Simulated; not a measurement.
# Excited configurations of Kr

Aim: excitation energies and quantum defects of the outer electron of Kr, by total-energy differences.

Program: a radial shooting solver on a logarithmic mesh, Libxc functionals. Level of theory: scalar-relativistic Kohn-Sham, PBE, spin-polarised, spherical densities, finite nucleus; open shells are filled with parallel spins first. These are calculated values, not measurements, unless marked.

**1. The system**

```
element            : krypton (Z = 36)
charge             : 0
electrons          : 36
configuration      : [Kr]
nuclear rms radius : 4.1884 fm
```

Outer shells as boxes (Hund's rule):

Kr
```
[Ar] core
3d [↑↓][↑↓][↑↓][↑↓][↑↓]
4s [↑↓]
4p [↑↓][↑↓][↑↓]
```

**2. Ground configuration: [Kr]**

Settings of this run:

```text
Z 36
configuration [Kr]
relativity scalar-relativistic
functional pbe,pbe
spin polarised
nucleus finite rms 4.1884 fm
c 137.035999084
```

Command:

```sh
python run_ks.py task.json out
```

The same process makes all the runs of this session.

**3. The ion: [Ar] 3d10 4s2 4p5**

Input: that of step 2 with these lines changed.

```diff
@@ -1,3 +1,3 @@
 Z 36
-configuration [Kr]
+configuration [Ar] 3d10 4s2 4p5
 relativity scalar-relativistic
```

**4. Outer electron in 4d: [Ar] 3d10 4s2 4p5 4d1**

Settings of this run:

```text
Z 36
configuration [Ar] 3d10 4s2 4p5 4d1
relativity scalar-relativistic
functional pbe,pbe
spin polarised
nucleus finite rms 4.1884 fm
c 137.035999084
```

**5. Outer electron in 4f: [Ar] 3d10 4s2 4p5 4f1**

Settings of this run:

```text
Z 36
configuration [Ar] 3d10 4s2 4p5 4f1
relativity scalar-relativistic
functional pbe,pbe
spin polarised
nucleus finite rms 4.1884 fm
c 137.035999084
```

**6. Outer electron in 5p: [Ar] 3d10 4s2 4p5 5p1**

Settings of this run:

```text
Z 36
configuration [Ar] 3d10 4s2 4p5 5p1
relativity scalar-relativistic
functional pbe,pbe
spin polarised
nucleus finite rms 4.1884 fm
c 137.035999084
```

**7. Outer electron in 5f: [Ar] 3d10 4s2 4p5 5f1**

Settings of this run:

```text
Z 36
configuration [Ar] 3d10 4s2 4p5 5f1
relativity scalar-relativistic
functional pbe,pbe
spin polarised
nucleus finite rms 4.1884 fm
c 137.035999084
```

**8. Outer electron in 6s: [Ar] 3d10 4s2 4p5 6s1**

Settings of this run:

```text
Z 36
configuration [Ar] 3d10 4s2 4p5 6s1
relativity scalar-relativistic
functional pbe,pbe
spin polarised
nucleus finite rms 4.1884 fm
c 137.035999084
```

**9. Outer electron in 6d: [Ar] 3d10 4s2 4p5 6d1**

Settings of this run:

```text
Z 36
configuration [Ar] 3d10 4s2 4p5 6d1
relativity scalar-relativistic
functional pbe,pbe
spin polarised
nucleus finite rms 4.1884 fm
c 137.035999084
```

**10. Outer electron in 7s: [Ar] 3d10 4s2 4p5 7s1**

Settings of this run:

```text
Z 36
configuration [Ar] 3d10 4s2 4p5 7s1
relativity scalar-relativistic
functional pbe,pbe
spin polarised
nucleus finite rms 4.1884 fm
c 137.035999084
```

**11. Outer electron in 7p: [Ar] 3d10 4s2 4p5 7p1**

Settings of this run:

```text
Z 36
configuration [Ar] 3d10 4s2 4p5 7p1
relativity scalar-relativistic
functional pbe,pbe
spin polarised
nucleus finite rms 4.1884 fm
c 137.035999084
```

**12. Outer electron in 7d: [Ar] 3d10 4s2 4p5 7d1**

Settings of this run:

```text
Z 36
configuration [Ar] 3d10 4s2 4p5 7d1
relativity scalar-relativistic
functional pbe,pbe
spin polarised
nucleus finite rms 4.1884 fm
c 137.035999084
```

Before running it: what results should come out? Wanted: for each run, outer orbital; excitation; binding; n*; quantum defect; <r>.

**Answer**, as computed:

```csv
outer orbital,excitation (eV),binding (eV),n*,quantum defect,<r> (bohr)
4d,12.030,2.041,2.582,1.418,7.441
4f,13.106,0.965,3.755,0.245,16.73
5p,11.371,2.700,2.245,2.755,7.248
5f,13.400,0.671,4.504,0.496,28.39
6s,12.136,1.935,2.652,3.348,11.55
6d,13.209,0.862,3.973,2.027,23.79
7s,12.958,1.113,3.496,3.504,20.35
7p,13.166,0.905,3.878,3.122,24.50
7d,13.473,0.598,4.772,2.228,36.48
```

In words: Binding is E(ion) − E, and n* = 1/√(2·binding) in atomic units. The Δ-SCF energy to the ion that was run is 14.071 eV (NIST's first ionisation energy, to the ion's ground state: 14.000 eV, measured). Mean quantum defects: d 1.89, f 0.37, p 2.94, s 3.43. They fall with l, since high-l orbitals stay out of the core. Self-interaction in the functional shifts them, so they are the method's values and not measured ones. Open shells are spherical and high-spin; term and fine-structure splittings are not resolved.

**Sources of the measured values.**

From NIST: ionisation energy of Kr 13.9996 eV.

Run times: 11 timed runs behind this took 0.15 to 0.5 s of wall time each (median 0.3 s), on one thread of Arm Neoverse V2. The hosts were shared with other jobs, which can slow a run.
